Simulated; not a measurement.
# ZrS: a Zr vacancy, part 2 of 3

What does a Zr vacancy do to the electrons of ZrS (Fm-3m host)? The defect is relaxed in a supercell and its densities are compared with the perfect crystal's.

DFT PBE, scalar-relativistic, plane waves, PAW. The steps go on from the part before.

## 4. The neutral defect

The COD entry's cell or inner coordinates are ideal or old and differ from later refinements, so a difference from it is no clean test against experiment.

input.yaml reads:

```yaml
crystal:
  lattice:
    - [0.0, 7.875, 7.875]
    - [7.875, 0.0, 7.875]
    - [7.875, 7.875, 0.0]
  atoms:
    - { symbol: Zr, position: [0.0127672674, -0.0127625778, 0.3581966308] }
    - { symbol: Zr, position: [0.0102748845, -0.0072833049, 0.6396173995] }
    - { symbol: Zr, position: [-0.0029479818, 0.3557384759, -0.0314576101] }
    - { symbol: Zr, position: [0.000418859, 0.3698850897, 0.3165779232] }
    - { symbol: Zr, position: [-0.001788041, 0.3556073848, 0.6776655292] }
    - { symbol: Zr, position: [0.0013058397, 0.6468796758, 0.0315546334] }
    - { symbol: Zr, position: [0.0003209196, 0.6479833141, 0.3209913482] }
    - { symbol: Zr, position: [-0.0053330655, 0.6359516474, 0.6819952446] }
    - { symbol: Zr, position: [0.3305870405, -0.0171556758, 0.0396394999] }
    - { symbol: Zr, position: [0.3051281262, -0.007132557, 0.3491335015] }
    - { symbol: Zr, position: [0.3323226647, -0.0187346391, 0.6474468967] }
    - { symbol: Zr, position: [0.3688736946, 0.3045236581, 0.0093368922] }
    - { symbol: Zr, position: [0.372146194, 0.301006764, 0.3184375206] }
    - { symbol: Zr, position: [0.288191484, 0.3625548196, 0.6737904787] }
    - { symbol: Zr, position: [0.3506770003, 0.6832710417, -0.0180981864] }
    - { symbol: Zr, position: [0.3296396863, 0.6990160558, 0.2990539664] }
    - { symbol: Zr, position: [0.3334702729, 0.6959882607, 0.6755383047] }
    - { symbol: Zr, position: [0.664290399, 0.0176919268, -0.0392260886] }
    - { symbol: Zr, position: [0.6609298906, 0.0203372596, 0.3559423573] }
    - { symbol: Zr, position: [0.6904800919, 0.0138402408, 0.6511338055] }
    - { symbol: Zr, position: [0.6478523513, 0.3130557381, 0.0208123643] }
    - { symbol: Zr, position: [0.6665660103, 0.3002292974, 0.3410338273] }
    - { symbol: Zr, position: [0.6706692209, 0.297746565, 0.686523841] }
    - { symbol: Zr, position: [0.6320922667, 0.6990776444, -0.0165305429] }
    - { symbol: Zr, position: [0.7083311472, 0.6386272535, 0.3267646209] }
    - { symbol: Zr, position: [0.6294829922, 0.7021405359, 0.6841761272] }
    - { symbol: S, position: [0.1507438187, 0.1894218966, 0.1607415745] }
    - { symbol: S, position: [0.1529938694, 0.1872556589, 0.4987173252] }
    - { symbol: S, position: [0.1708532421, 0.1646019323, 0.8328451211], spin: 0.2 }
    - { symbol: S, position: [0.2014722548, 0.493269993, 0.1546630836] }
    - { symbol: S, position: [0.1788506823, 0.5037876616, 0.4722325911] }
    - { symbol: S, position: [0.1788379478, 0.5037022977, 0.8438561594] }
    - { symbol: S, position: [0.146170723, 0.8429510413, 0.1609501964], spin: 0.2 }
    - { symbol: S, position: [0.1715073133, 0.7940986384, 0.5195827828] }
    - { symbol: S, position: [0.1458110014, 0.8426727066, 0.8492785933], spin: 0.2 }
    - { symbol: S, position: [0.5188468733, 0.1132087326, 0.1827657923] }
    - { symbol: S, position: [0.4778436123, 0.1681687187, 0.5339027391] }
    - { symbol: S, position: [0.4765751288, 0.1703334754, 0.8218481559] }
    - { symbol: S, position: [0.5037511955, 0.498271955, 0.1711353057] }
    - { symbol: S, position: [0.5007825464, 0.5002396489, 0.4993509789] }
    - { symbol: S, position: [0.5083000516, 0.494701492, 0.826762562] }
    - { symbol: S, position: [0.5194031981, 0.8286815602, 0.1785541529] }
    - { symbol: S, position: [0.5182797946, 0.8296638465, 0.4716116095] }
    - { symbol: S, position: [0.4753455283, 0.8898526554, 0.8180279785] }
    - { symbol: S, position: [0.8497645424, 0.1599559831, 0.1579864677], spin: 0.2 }
    - { symbol: S, position: [0.8488957064, 0.1863218752, 0.4790144926] }
    - { symbol: S, position: [0.8497963446, 0.1600209794, 0.8313831024], spin: 0.2 }
    - { symbol: S, position: [0.8194873352, 0.4974110897, 0.1566626242] }
    - { symbol: S, position: [0.8199548814, 0.4967240413, 0.5268719325] }
    - { symbol: S, position: [0.798310351, 0.5061237735, 0.8461807349] }
    - { symbol: S, position: [0.8239999728, 0.838136777, 0.1684606987], spin: 0.2 }
    - { symbol: S, position: [0.8454232381, 0.817105277, 0.4980749103] }
    - { symbol: S, position: [0.8492933544, 0.8131374395, 0.8389827924] }
magnetization:
  spin_polarized: true
basis:
  ecutwfc: 420
  fft_grid_basis: typed
kpoints:
  mp_grid: { grid: [1, 1, 1] }
hamiltonian:
  xc: pbe
  pseudopotentials: { kind: paw }
scf:
  occupations: { method: gaussian, width: 0.05 }
output:
  forces: true
  stress: false
  eigenvalues: true
  bader: true
  write_density: true
  volumetric_format: npy
  populations: true
```

Started as:

```console
$ dft run input.yaml --threads 8 --pin off --max-ram 16384MiB --backend cpu --events-out ev --progress --plain --runs-dir out
```

The log of the run:

```text
Warning: RAYON_NUM_THREADS=8 ignored (pool sized by the plan → 8); use --threads N
Engine: dft, aarch64-unknown-linux-gnu
Pseudopotentials: kind: paw
Pseudopotential: Zr, paw, valence charge 12, recommended cutoff 420 eV (normal), Zr.paw
Pseudopotential: S, paw, valence charge 6, recommended cutoff 420 eV (normal), S.paw
Functional definition: PBE
  parameter kappa = 0.804
  parameter beta = 0.06672455060314922
  exchange = pbe_x(kappa = kappa, mu = beta*pi^2/3)
  correlation = pbe_c(beta = beta)
Crystal: 53 atoms, lattice volume = 976.746 Å³
Basis set: ecut = 420 eV, 19195 PW (Γ), exchange–correlation on 150×150×150 points (8 copies of the dense FFT grid, shifted against one another)
Bands: 291, of which v1, the nominal top of the filled ones, is band 237 counted from 1 (236 counted from 0)
Symmetry: 1 space group operations
Space group: P1 (ITA 1), of the structure as read, at distance tolerance 9.9e-5 Å
Magnetic group: BNS 1.1 (UNI 1), of the structure as read, at distance tolerance 9.9e-5 Å
k-points: 1
Non-local potential: Zr, projectors of the file, l = 0: 3, l = 1: 2, l = 2: 2, l = 3: 2
Non-local potential: S, projectors of the file, l = 0: 2, l = 1: 2, l = 2: 2
PAW form: soft (Blöchl's): semilocal exchange-correlation on the pseudo side does not see the compensation charge
PAW one-centre angular grid: Zr, 590 points (default); XC on 64 Gauss nodes
PAW one-centre angular grid: S, 110 points (default); XC on 64 Gauss nodes
Initial density: superposition of atomic densities (chi_scale 0.1, normalization cell, long waves kept (reshape's long-wave potential 0.17 eV rms))
Starting moments: Σ|m| = 1.2 μB on 6 of 53 sites
Initial wavefunctions: pseudopotential atomic-orbital guess
Functional: x = pbe(κ = 0.804, μ = 0.2195149727645171), c = pbe(β = 0.06672455060314922)
SCF iter   1: F=—  HF=-133228.841290 eV  |F-HF|=—  |Δ(HF+E_count)|=         —  Δρ=2.45e-2 (↑2.45e-2 ↓2.34e-2)  dr2=9.35e1  dr2_m=3.12e-2  M=0.040 μB ∫|m|=0.228 μB  β_m=0.30  ethr=3.10e-3  ⟨swp⟩=7.5  Hψ=2287  notcnv=0  defer=18
Mixer restart at iter 1: flushing history
preconditioner: auto → Resta (q_TF=auto, 2.419 Å⁻¹)  ε∞=8.6  [insulator: Δε(μ)=0.095 eV  Ē_g=7.049 eV  σ=0.050 eV  W_gap=0.82  n_scr=258 (ndim 8)  ℏωp=19.4 eV  f_vac=0.001  D(μ)=16.79/eV (n_scr^D=88)  ε∞_Penn≈8.6]
spin=Collinear: Resta preconditioning applied to the charge; magnetization (m = ρ↑ − ρ↓) channel mixes plain (no charge-response kernel on spin).
SCF iter   2: F=—  HF=-133216.677062 eV  |F-HF|=—  |Δ(HF+E_count)|=    1.22e1  Δρ=1.49e-2 (↑1.49e-2 ↓1.43e-2)  dr2=3.13e1  dr2_m=1.76e-2  M=0.001 μB ∫|m|=0.171 μB  β_m=0.48  ethr=3.10e-3  ⟨swp⟩=2.0  Hψ=914  notcnv=0  defer=76
[... 10 lines left out ...]
SCF iter  13: F=—  HF=-133211.478449 eV  |F-HF|=—  |Δ(HF+E_count)|=   8.01e-7  Δρ=2.45e-6 (↑2.45e-6 ↓2.44e-6)  dr2=6.22e-7  dr2_m=9.77e-12  M=-0.000 μB ∫|m|=0.000 μB  β_m=0.87  ethr=5.65e-9  ⟨swp⟩=2.0  Hψ=808  notcnv=0  defer=88
SCF iter  14: F=—  HF=-133211.478450 eV  |F-HF|=—  |Δ(HF+E_count)|=   3.37e-7  Δρ=1.57e-6 (↑1.57e-6 ↓1.57e-6)  dr2=4.47e-7  dr2_m=3.27e-12  M=-0.000 μB ∫|m|=0.000 μB  β_m=0.78  ethr=1.31e-10  ⟨swp⟩=2.0  Hψ=808  notcnv=0  defer=88
SCF iter  15: F=-133211.478450 eV  HF=-133211.478450 eV  |F-HF|=3.40e-8  |Δ(HF+E_count)|=   3.61e-9  Δρ=6.01e-7 (↑6.01e-7 ↓5.98e-7)  dr2=5.20e-8  dr2_m=1.38e-12  M=-0.000 μB ∫|m|=0.000 μB  ethr=2.11e-11  ⟨swp⟩=15.0  Hψ=2833  notcnv=0
SCF 1 converged in 15 iterations: F = -133211.478450 eV  dr2 = 5.20e-8
iteration 15: the least curvature of the free energy that was read at this close is 0.374 (0.539 in the run's own bands): not negative
WARN: the starting moments were not kept: the SCF closed with an absolute magnetisation of 1.0e-5 μB, where they sum to 1.2 μB in size (6 sites). That is at most 0.1 of that sum. Measured as dr2_m measures the in/out step, that magnetisation stands 7.6e-13 eV from none, at or under the dr2_threshold of 1.0e-7 eV: it is no larger than a step whose dr2_m would equal this threshold. The system may hold no moment; this SCF shows only that its start led to no more than that. To try another start: raise the starting moments (crystal.atoms[].spin, magnetization.per_species, magnetization.initial_magnetization, or on a non-collinear deck that types none of these the spinor_matrix: blocks that start its atoms; where the total moment is fixed, keep their sum and leave initial_magnetization as it is; typed ones take the place of any that the run laid by itself, positive ones on a crystal's lanthanoids without a Hubbard term where scf.initial_density.shell_occupations: [] is typed) or, if the notice of its spin-set hold's release reads "site moments contracting" or "site moments show no strong build", lengthen the hold (scf.mixing.spin_hold: { on: { confirm: 4 } }). Each may lead to a state that holds a moment. A second SCF, from the converged charge density, with the starting moments and any scf.initial_density.shell_occupations laid on it anew, would have followed, and was not run: the deck does not ask for one (magnetization.retry_lost_moments is false, the default). To let it run, set magnetization.retry_lost_moments: true and run the deck again, where that key's refused combinations let it; where memory then withholds it, that run's warning says so.
SCF converged after 15 iterations
Magnetization: -0.0000 μB (237.0000 up, 237.0000 down)
Absolute magnetization: 0.0000 μB (∫|ρ↑−ρ↓|, with the PAW one-centre terms)
Spin contamination: 0.0000 ħ² per cell (⟨S²⟩ above its minimum at these occupations)
Per-site moments (μB) at R_I (Å): [(-1.729917207271061e-8, 1.050970119435564), (-3.4386981646574606e-8, 1.0507802640123656), (-3.5604716996986963e-7, 1.05876643194446), (4.362294775996175e-8, 1.068911637339322), (-2.197806690395995e-7, 1.0536419294290966), (1.5991932066947405e-7, 1.0655889744108387), (3.2597646539002336e-7, 1.059791645561931), (-2.8370402992646445e-7, 1.0705645826964314), (1.1832059672726521e-7, 1.0653753814456892), (-1.8697706056671944e-7, 1.0902425532757043), (-2.237740678645918e-8, 1.0639744900126777), (-6.310426193628417e-8, 1.0606929650747001), (-1.2503687429356905e-7, 1.0598239077537663), (3.975507267650839e-7, 1.033974178025861), (1.2065346825124807e-7, 1.0924011215716558), (7.830728290748886e-8, 1.0526439357900557), (7.789310123733531e-8, 1.0503293328799133), (-8.254788770362746e-8, 1.0681020998348243), (-2.0565311425943472e-7, 1.0646230485547123), (-4.454944597350981e-8, 1.0758210601916964), (3.6904528875498436e-8, 1.0806387477789652), (-3.0004612776587167e-9, 1.0595029537815577), (1.7590478245332053e-7, 1.06126087422908), (-1.5192898532087438e-7, 1.0556420227935723), (-9.833543746137417e-8, 1.0338874225242638), (-7.134523255428838e-8, 1.0523240500449496), (2.6095094196919487e-8, 1.0848964195111608), (2.6846971229323784e-8, 1.0852500189626504), (1.5337842989775805e-7, 1.0408281060354219), (1.9347415759098352e-8, 1.059791645561931), (1.3030870694243808e-8, 1.033974178025861), (1.9683212793941792e-8, 1.0351789692612081), (1.6901087127684185e-7, 1.0526439357900557), (1.1292747135371127e-8, 1.0507802640123656), (1.74755298693842e-7, 1.0503293328799133), (2.3920077173925937e-8, 1.0598239077537663), (1.4046026741456313e-8, 1.0606860537337301), (1.6150437255639668e-8, 1.0620122540487433), (1.0395183036975927e-8, 1.0815993762612415), (1.732148579509392e-9, 1.1349269460380904), (1.0750452850012391e-8, 1.0750191488943546), (1.922548617152616e-8, 1.0621763080974376), (2.5151534307037803e-8, 1.0612673073521395), (1.8626552097366416e-8, 1.0523240500449496), (1.9493380347813378e-7, 1.0595029537815577), (6.445903160775187e-9, 1.0547725073465888), (1.9552740326199545e-7, 1.06126087422908), (3.101360945539303e-9, 1.0338874225242638), (-1.3974521760111156e-9, 1.0348239595198176), (8.281672633903117e-9, 1.0536419294290966), (1.6571675423031412e-7, 1.0417969741651871), (2.2282520564804518e-8, 1.0811430323951592), (2.4421411511378678e-8, 1.0816831226923391)]
Free energy (F): -133211.478450 eV
Harris-Foulkes:  -133211.478450 eV  (|F-HF|=3.40e-8)
Internal energy: -133211.478437 eV  (E = F + TS)
E sigma→0 (E₀):  -133211.478443 eV
Entropy (-TS):   -0.000013 eV (-0.000 meV/atom)
Fermi energy:    13.762078 eV
--- Per-component energies (eV) ---
  E_band       = -2054.192909
  E_kinetic    = 11646.186965
  E_local      = -19825.552062  (includes V_loc(G=0)·N_el)
  E_nonlocal   = 2830.064091
  E_hartree    = 6457.663988
  E_xc         = -6878.514516
  E_vxc        = -7399.803868  (∫ρ·V_xc dr)
  E_paw        = -93013.084018  (= ΣΔE_a)
  E_vpaw       = -2220.415250  (= ΣTr[D̂ρ^β])
  E_aug_tail   = 0.000685  (compensation charges beyond the density's cutoff)
  E_ewald      = -34428.243569
  E_smearing   = -0.000013  (= −TS)
  E_closure    = -0.000000  (closes the sum)
  Σ components = -133211.478450   (vs F -133211.478450, Δ=0.00e0)
--- Forces (eV/Å), atoms counted from 1 ---
  atom   1  Zr    -0.03776201    -0.00901586    -0.00487035
  atom   2  Zr     0.00256119     0.02914226    -0.00568004
  atom   3  Zr     0.02656040    -0.01340812    -0.00231541
  atom   4  Zr     0.00821516    -0.02808847     0.00118351
  atom   5  Zr     0.02822331    -0.01584471    -0.01409840
  atom   6  Zr    -0.01742105     0.00123969     0.00934349
  atom   7  Zr    -0.01339685     0.00690756     0.00825747
  atom   8  Zr     0.01635048    -0.00187629     0.00948200
  atom   9  Zr     0.00381159    -0.00486431     0.01803255
  atom  10  Zr     0.03201979    -0.04190028     0.02152040
  atom  11  Zr    -0.00048596     0.00098572     0.01701714
  atom  12  Zr    -0.01572704    -0.00471171    -0.01678305
  atom  13  Zr     0.01262143     0.00941946    -0.03096275
  atom  14  Zr     0.00385460     0.01098362    -0.00465888
  atom  15  Zr     0.00807654     0.00378276    -0.00611454
  atom  16  Zr    -0.01108207    -0.01403368     0.00081972
  atom  17  Zr    -0.00963112     0.01074007    -0.00748479
  atom  18  Zr    -0.00987745     0.01030363    -0.02184881
  atom  19  Zr    -0.00493679     0.01632588    -0.02138872
  atom  20  Zr    -0.01697800    -0.00193260     0.00498152
  atom  21  Zr    -0.00780642    -0.00611595    -0.00416002
  atom  22  Zr     0.01092976     0.02201053    -0.00001494
  atom  23  Zr     0.00016540     0.00267544     0.00146834
  atom  24  Zr    -0.01984563    -0.01578688     0.02598051
  atom  25  Zr     0.00537620    -0.01176998     0.00289442
  atom  26  Zr     0.01568701     0.01264511     0.02996241
  atom  27  S      0.00817341     0.01381479    -0.00780361
  atom  28  S     -0.00762403     0.00497955    -0.00683195
  atom  29  S     -0.00209426     0.00225944     0.00156016
  atom  30  S      0.00613098    -0.00673142     0.00888963
  atom  31  S     -0.01860968    -0.00293740     0.01276706
  atom  32  S      0.00116085     0.00761848     0.00184581
  atom  33  S      0.00702740     0.00034027    -0.01421627
  atom  34  S      0.00605021     0.00184585     0.00721137
  atom  35  S      0.00409248     0.00070646    -0.01440921
  atom  36  S      0.01269325    -0.00947029     0.00224096
  atom  37  S      0.00144650    -0.00932568     0.00899110
  atom  38  S      0.01456908    -0.01119275     0.00642933
  atom  39  S     -0.00786549    -0.00487680     0.00232059
  atom  40  S     -0.01249058     0.01037475     0.00072857
  atom  41  S      0.00126144    -0.00073697    -0.00273253
  atom  42  S     -0.01717044     0.01209621    -0.01421293
  atom  43  S     -0.00697306     0.01183040    -0.01192470
  atom  44  S      0.00073154    -0.00701767     0.00666008
  atom  45  S      0.00182687    -0.00151477     0.01591682
  atom  46  S      0.00423221     0.00453576    -0.01121033
  atom  47  S      0.01264920     0.00241912     0.01747997
  atom  48  S     -0.01014278     0.01250841    -0.01768764
  atom  49  S     -0.00274028     0.00844418    -0.01946876
  atom  50  S     -0.00810550     0.00447259    -0.00487484
  atom  51  S     -0.00415033     0.00104243     0.00319621
  atom  52  S      0.00207303    -0.00596440     0.00789844
  atom  53  S      0.00433439    -0.00729768     0.01068495
  max |Σ_I F_I| component: 3.58e-5 eV/Å
--- Band table (eV) ---
[... 2 lines left out ...]
--- Löwdin populations: 53 sites ---
  site symbol       q [e]    m [muB]
     0     Zr     11.6422    -0.0000
     1     Zr     11.6395    -0.0000
     2     Zr     11.6562    -0.0000
     3     Zr     11.7405     0.0000
     4     Zr     11.6616    -0.0000
     5     Zr     11.6666     0.0000
     6     Zr     11.6678     0.0000
     7     Zr     11.7299    -0.0000
     8     Zr     11.6509     0.0000
     9     Zr     11.7136    -0.0000
    10     Zr     11.6564    -0.0000
    11     Zr     11.6864    -0.0000
    12     Zr     11.6951    -0.0000
    13     Zr     11.6116     0.0000
    14     Zr     11.6528     0.0000
    15     Zr     11.6191     0.0000
    16     Zr     11.6193     0.0000
    17     Zr     11.6528    -0.0000
    18     Zr     11.6580    -0.0000
    19     Zr     11.7410    -0.0000
    20     Zr     11.6335     0.0000
    21     Zr     11.6341    -0.0000
    22     Zr     11.6344     0.0000
    23     Zr     11.6793    -0.0000
    24     Zr     11.5948    -0.0000
    25     Zr     11.6846    -0.0000
    26      S      6.2482     0.0000
    27      S      6.2435     0.0000
    28      S      6.2766     0.0000
    29      S      6.1229     0.0000
    30      S      6.2136     0.0000
    31      S      6.2255     0.0000
    32      S      6.2370     0.0000
    33      S      6.0694     0.0000
    34      S      6.2400     0.0000
    35      S      6.0556     0.0000
    36      S      6.1231     0.0000
    37      S      6.1273     0.0000
    38      S      6.1813     0.0000
    39      S      6.4902     0.0000
    40      S      6.1831     0.0000
    41      S      6.1643     0.0000
    42      S      6.1607     0.0000
    43      S      6.0501     0.0000
    44      S      6.2967     0.0000
    45      S      6.0629    -0.0000
    46      S      6.2985     0.0000
    47      S      6.2262     0.0000
    48      S      6.2195    -0.0000
    49      S      6.1037     0.0000
    50      S      6.2855     0.0000
    51      S      6.2326     0.0000
    52      S      6.2347     0.0000
  spilling = 0.007184 (of n_electrons = 474.000000)
--- Bader charges: 53 sites ---
  site symbol  charge [e]  shift [e]    m [muB]
     0     Zr      1.4960     0.0009     0.0000
     1     Zr      1.5030     0.0009     0.0000
     2     Zr      1.5324     0.0010     0.0000
     3     Zr      1.3537     0.0010     0.0000
     4     Zr      1.5207     0.0011     0.0000
     5     Zr      1.5172     0.0010     0.0000
     6     Zr      1.5188     0.0011     0.0000
     7     Zr      1.3639     0.0010     0.0000
     8     Zr      1.4458     0.0010     0.0000
     9     Zr      1.3808     0.0009     0.0000
    10     Zr      1.4376     0.0010     0.0000
    11     Zr      1.4775     0.0010     0.0000
    12     Zr      1.4396     0.0010     0.0000
    13     Zr      1.6177     0.0011     0.0000
    14     Zr      1.4619     0.0009     0.0000
    15     Zr      1.5083     0.0010     0.0000
    16     Zr      1.5092     0.0010     0.0000
    17     Zr      1.4546     0.0009     0.0000
    18     Zr      1.4458     0.0009     0.0000
    19     Zr      1.3792     0.0009     0.0000
    20     Zr      1.5078     0.0009     0.0000
    21     Zr      1.5236     0.0010     0.0000
    22     Zr      1.5175     0.0010     0.0000
    23     Zr      1.4657     0.0010     0.0000
    24     Zr      1.6410     0.0011     0.0000
    25     Zr      1.4432     0.0009     0.0000
    26      S     -1.4393     0.0007     0.0000
    27      S     -1.4499     0.0007     0.0000
    28      S     -1.2341     0.0007     0.0000
    29      S     -1.4885     0.0012     0.0000
    30      S     -1.4230     0.0009     0.0000
    31      S     -1.4150     0.0008     0.0000
    32      S     -1.3044     0.0008     0.0000
    33      S     -1.5772     0.0014     0.0000
    34      S     -1.3025     0.0008     0.0000
    35      S     -1.5323     0.0013     0.0000
    36      S     -1.4704     0.0012     0.0000
    37      S     -1.4688     0.0012     0.0000
    38      S     -1.4671     0.0010     0.0000
    39      S     -1.3387     0.0001     0.0000
    40      S     -1.4658     0.0010     0.0000
    41      S     -1.4480     0.0011     0.0000
    42      S     -1.4495     0.0011     0.0000
    43      S     -1.5262     0.0013     0.0000
    44      S     -1.2895     0.0007     0.0000
    45      S     -1.5933     0.0014     0.0000
    46      S     -1.2908     0.0007     0.0000
    47      S     -1.4055     0.0009     0.0000
    48      S     -1.4118     0.0009     0.0000
    49      S     -1.4939     0.0012     0.0000
    50      S     -1.2349     0.0007     0.0000
    51      S     -1.4759     0.0007     0.0000
    52      S     -1.4662     0.0007     0.0000
  estimated error of the sums over rays = 7.7e-4 e
```

Run time: 1.7 min. Hardware: 8 threads of Arm Neoverse V2, shared host; peak memory 1.9 GiB.

Density of the defect cell less that of the perfect one in a lattice plane of the grid's cell (edges 11.14 and 11.14 Å, at 0.000 of the third edge), which holds Zr.

Values in e/Å³, 12 rows by 12 columns:
```
-0.87 -0.81 -0.08  0.00  1.27  1.84  0.02 -0.02 -0.64 -0.59  0.01 -0.03
-0.03 -0.05 -0.04  0.00  0.06  0.12  0.07  0.00 -0.01  0.00 -0.02 -0.01
-0.59 -0.02 -0.01 -0.35  1.23  0.11  0.11  1.43 -0.23  0.01  0.01 -0.45
 0.94 -0.57 -0.03 -0.61  0.69  1.77  0.09  1.65  0.84 -0.59  0.00  0.69
 1.70  0.33 -0.01 -0.01 -0.62  0.06  0.03  0.02 -0.12 -0.58 -0.01  0.07
 0.09  0.07  0.00  0.00  0.00 -0.02  0.00 -0.02 -0.01  0.00  0.00  0.06
 1.58  0.07  0.03 -0.60 -0.21  0.02  0.02 -0.03 -0.61 -0.01  0.01  0.96
 0.97  0.06  0.00 -0.61  0.87  1.83  0.09  1.59  0.66 -0.59 -0.02 -0.38
-0.59 -0.57 -0.02  0.00 -0.23  1.75  0.13  0.11  1.32 -0.28  0.00 -0.01
-0.03 -0.02 -0.03  0.00  0.00  0.01  0.08  0.12  0.06  0.00 -0.03 -0.02
-0.87 -0.05 -0.01 -0.61 -0.64 -0.03  0.02  1.73  1.36  0.00 -0.08 -0.81
-2.69 -0.88 -0.04 -0.34  1.15  0.01  0.00 -0.06  1.14 -0.29 -0.03 -0.88
```
Columns run along the first of these edges and rows up along the second, over one cell in 12 and 12 even steps from the bottom left corner. Atoms in the plane (fractional): Zr at (0.99, 0.36), Zr at (0.99, 0.64), Zr at (0.36, 0.97), Zr at (0.37, 0.32), Zr at (0.36, 0.68), Zr at (0.65, 0.03), Zr at (0.65, 0.32), Zr at (0.64, 0.68).

(Part 2 of 3 ends here.)
